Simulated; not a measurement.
**H₆NPSSi: reading failed and doubtful runs**

Aim: try 3 inputs for H₆NPSSi as typed, read how each ends, and find what has to change.

Program: an electronic-structure code, Gaussian basis. Level of theory: the settings change from run to run. These are calculated values, not measurements.

### Step 1. The geometry

The structure was relaxed beforehand with PBE0-D4 in a triple-zeta def2 set.

SMILES `[SiH3]NPS`, 10 atoms, charge 0, spin multiplicity 1.

Atoms are counted from 1 here; the program's logs count them from 0.

Bond lengths: Si1–N2 1.738 Å, Si1–H5 1.486 Å, Si1–H6 1.486 Å, Si1–H7 1.484 Å, N2–P3 1.697 Å, N2–H8 1.010 Å, P3–S4 2.132 Å, P3–H9 1.418 Å, S4–H10 1.343 Å. Angles: N2–Si1–H5 113.7°, N2–Si1–H6 108.0°, N2–Si1–H7 106.9°, H5–Si1–H6 108.5°, H5–Si1–H7 108.9°, H6–Si1–H7 111.0°, Si1–N2–P3 127.5°, Si1–N2–H8 117.8°, P3–N2–H8 112.3°, N2–P3–S4 107.7°, N2–P3–H9 97.4°, S4–P3–H9 90.6°, P3–S4–H10 95.2°.

### Step 2. Try 1

File in.yaml:

```yaml
crystal:
  periodic: [false, false, false]
  atoms:
    - {symbol: Si, position_ang: [-1.045200, 1.094168, -0.135516]}
    - {symbol: N, position_ang: [-0.742323, -0.613669, 0.168812]}
    - {symbol: P, position_ang: [0.695401, -1.339194, 0.710508]}
    - {symbol: S, position_ang: [2.310871, -0.592289, -0.500325]}
    - {symbol: H, position_ang: [-0.526048, 1.549976, -1.408142]}
    - {symbol: H, position_ang: [-2.506416, 1.260919, -0.110654]}
    - {symbol: H, position_ang: [-0.325917, 1.802028, 0.988789]}
    - {symbol: H, position_ang: [-1.311325, -1.233848, -0.284385]}
    - {symbol: H, position_ang: [1.043439, -0.332060, 1.731151]}
    - {symbol: H, position_ang: [2.427269, -1.702919, -1.196640]}
basis:
  gaussian: {orbitals: LANL2DZ}
hamiltonian: {xc: {name: wB97X}}
```

Run with:

```console
$ dft run in.yaml --threads 2 --pin off --events-out ev --progress --plain --max-ram 4352MiB
```

The program printed:

```text
Error: <dir> can't be read: No such file or directory (os error 2)
```

It took 0.05 s on 2 threads of Arm Neoverse V2, shared host.

**Diagnosis.** The run ended at the input check. It says: «<dir> can't be read: No such file or directory (os error 2)» The program finds no basis under the name given. What to do: name a listed orbital basis. Its coordinates are also moved off the relaxed structure.

### Step 3. Try 2

File in.yaml:

```yaml
crystal:
  periodic: [false, false, false]
  atoms:
    - {symbol: Si, position_ang: [-1.008066, 1.086095, -0.115202]}
    - {symbol: N, position_ang: [-0.716949, -0.601777, 0.177990]}
    - {symbol: P, position_ang: [0.717300, -1.321115, 0.729161]}
    - {symbol: S, position_ang: [2.313359, -0.594541, -0.483094]}
    - {symbol: H, position_ang: [-0.483740, 1.563845, -1.421203]}
    - {symbol: H, position_ang: [-2.476956, 1.309824, -0.087876]}
    - {symbol: H, position_ang: [-0.336350, 1.835069, 0.975557]}
    - {symbol: H, position_ang: [-1.340036, -1.269486, -0.252316]}
    - {symbol: H, position_ang: [1.025081, -0.367151, 1.732606]}
    - {symbol: H, position_ang: [2.389758, -1.691962, -1.252721]}
basis:
  gaussian: {orbitals: cc-pVTZ-rifit}
hamiltonian: {xc: {name: B97M-V}}
accuracy: high
output: {forces: true}
```

The command is unchanged.

The program printed:

```text
Functional definition: B97M-V
  name "B97M-V"
  cite "Mardirossian & Head-Gordon, J. Chem. Phys. 142, 074111 (2015) doi:10.1063/1.4907719"
  cite "Becke, J. Chem. Phys. 107, 8554 (1997) doi:10.1063/1.475007"
  cite "Vydrov & Van Voorhis, J. Chem. Phys. 133, 244103 (2010) doi:10.1063/1.3521275"
  # Of w^i u^j: cxij and so on, Table III.
  parameter cx00 = 1.000
  parameter cx01 = 1.308
  parameter cx02 = 1.901
  parameter cx10 = 0.416
  parameter cx11 = 3.070
  parameter css00 = 1.000
  parameter css02 = -1.855
  parameter css10 = -5.668
  parameter css32 = -20.497
  parameter css42 = -20.364
  parameter cos00 = 1.000
  parameter cos01 = 1.573
  parameter cos03 = -6.298
  parameter cos10 = 2.535
  parameter cos32 = -6.427
  parameter b = 6.0
  parameter c = 0.01
  gx(w, u) = cx00 + cx01*u + cx02*u^2 + (cx10 + cx11*u)*w
  gss(w, u) = css00 + css02*u^2 + css10*w + (css32*w^3 + css42*w^4)*u^2
  gos(w, u) = cos00 + cos01*u + cos03*u^3 + cos10*w + cos32*w^3*u^2
  exchange = spin_sum(e_x_unif_s*gx(b97_w, b97_u_x))
  correlation = spin_sum(e_c_pw_mod_same_spin*gss(b97_w, b97_u_same))
      + integral(e_c_pw_mod_opposite_spin*gos(b97_w_opposite, b97_u_opposite)) + vv10(b, c)
Error: with its integrals the run needs 18.91 GiB of memory, and 4.25 GiB are given
refused for memory
```

Run time: 2 s. Hardware: 2 threads of Arm Neoverse V2, shared host.

**Diagnosis.** Refused before any calculation. The set cc-pVTZ-rifit is made for fitting, not for orbitals. The message speaks of memory, but more memory would only let a meaningless calculation run. To mend it, name an orbital basis such as cc-pVTZ, and keep the fitting set for the fitting key.

### Step 4. Try 3

File in.yaml:

```yaml
crystal:
  periodic: [false, false, false]
  atoms:
    - {symbol: Si, position_ang: [-1.008066, 1.086095, -0.115202]}
    - {symbol: N, position_ang: [-0.716949, -0.601777, 0.177990]}
    - {symbol: P, position_ang: [0.717300, -1.321115, 0.729161]}
    - {symbol: S, position_ang: [2.313359, -0.594541, -0.483094]}
    - {symbol: H, position_ang: [-0.483740, 1.563845, -1.421203]}
    - {symbol: H, position_ang: [-2.476956, 1.309824, -0.087876]}
    - {symbol: H, position_ang: [-0.336350, 1.835069, 0.975557]}
    - {symbol: H, position_ang: [-1.340036, -1.269486, -0.252316]}
    - {symbol: H, position_ang: [1.025081, -0.367151, 1.732606]}
    - {symbol: H, position_ang: [2.389758, -1.691962, -1.252721]}
basis:
  gaussian: {orbitals: def2-TZVPD}
magnetization: {spin_polarized: true, initial_magnetization: 2}
hamiltonian: {xc: {name: r2SCANh}, dispersion: d3bj}
scf: {max_iter: 3}
output: {forces: true}
```

Launched as before.

The program printed:

```text
Error: invalid value for `basis.gaussian`: such a run doesn't read scf.max_iter; remove what it names
```

Run time: 0.05 s. Hardware: 2 threads of Arm Neoverse V2, shared host.

What is wrong: The program refused the input. The input holds a key that doesn't belong there. It also asks for charge 0 and multiplicity 3, another species or state than the molecule above. Cure: remove the key, or spell it as the input reference has it, and set charge and spin to those of the species named.

### Step 5. Summary

```tsv
try	level	ended	cause	time
1	wB97X/LANL2DZ	refused	the program finds no basis under the name given	0.05 s
2	B97M-V/cc-pVTZ-rifit	refused	the set cc-pVTZ-rifit is made for fitting, not for orbitals	2 s
3	r2SCANh/def2-TZVPD	refused	the input holds a key that doesn't belong there	0.05 s
```

3 refused. A refusal costs next to no computing time.
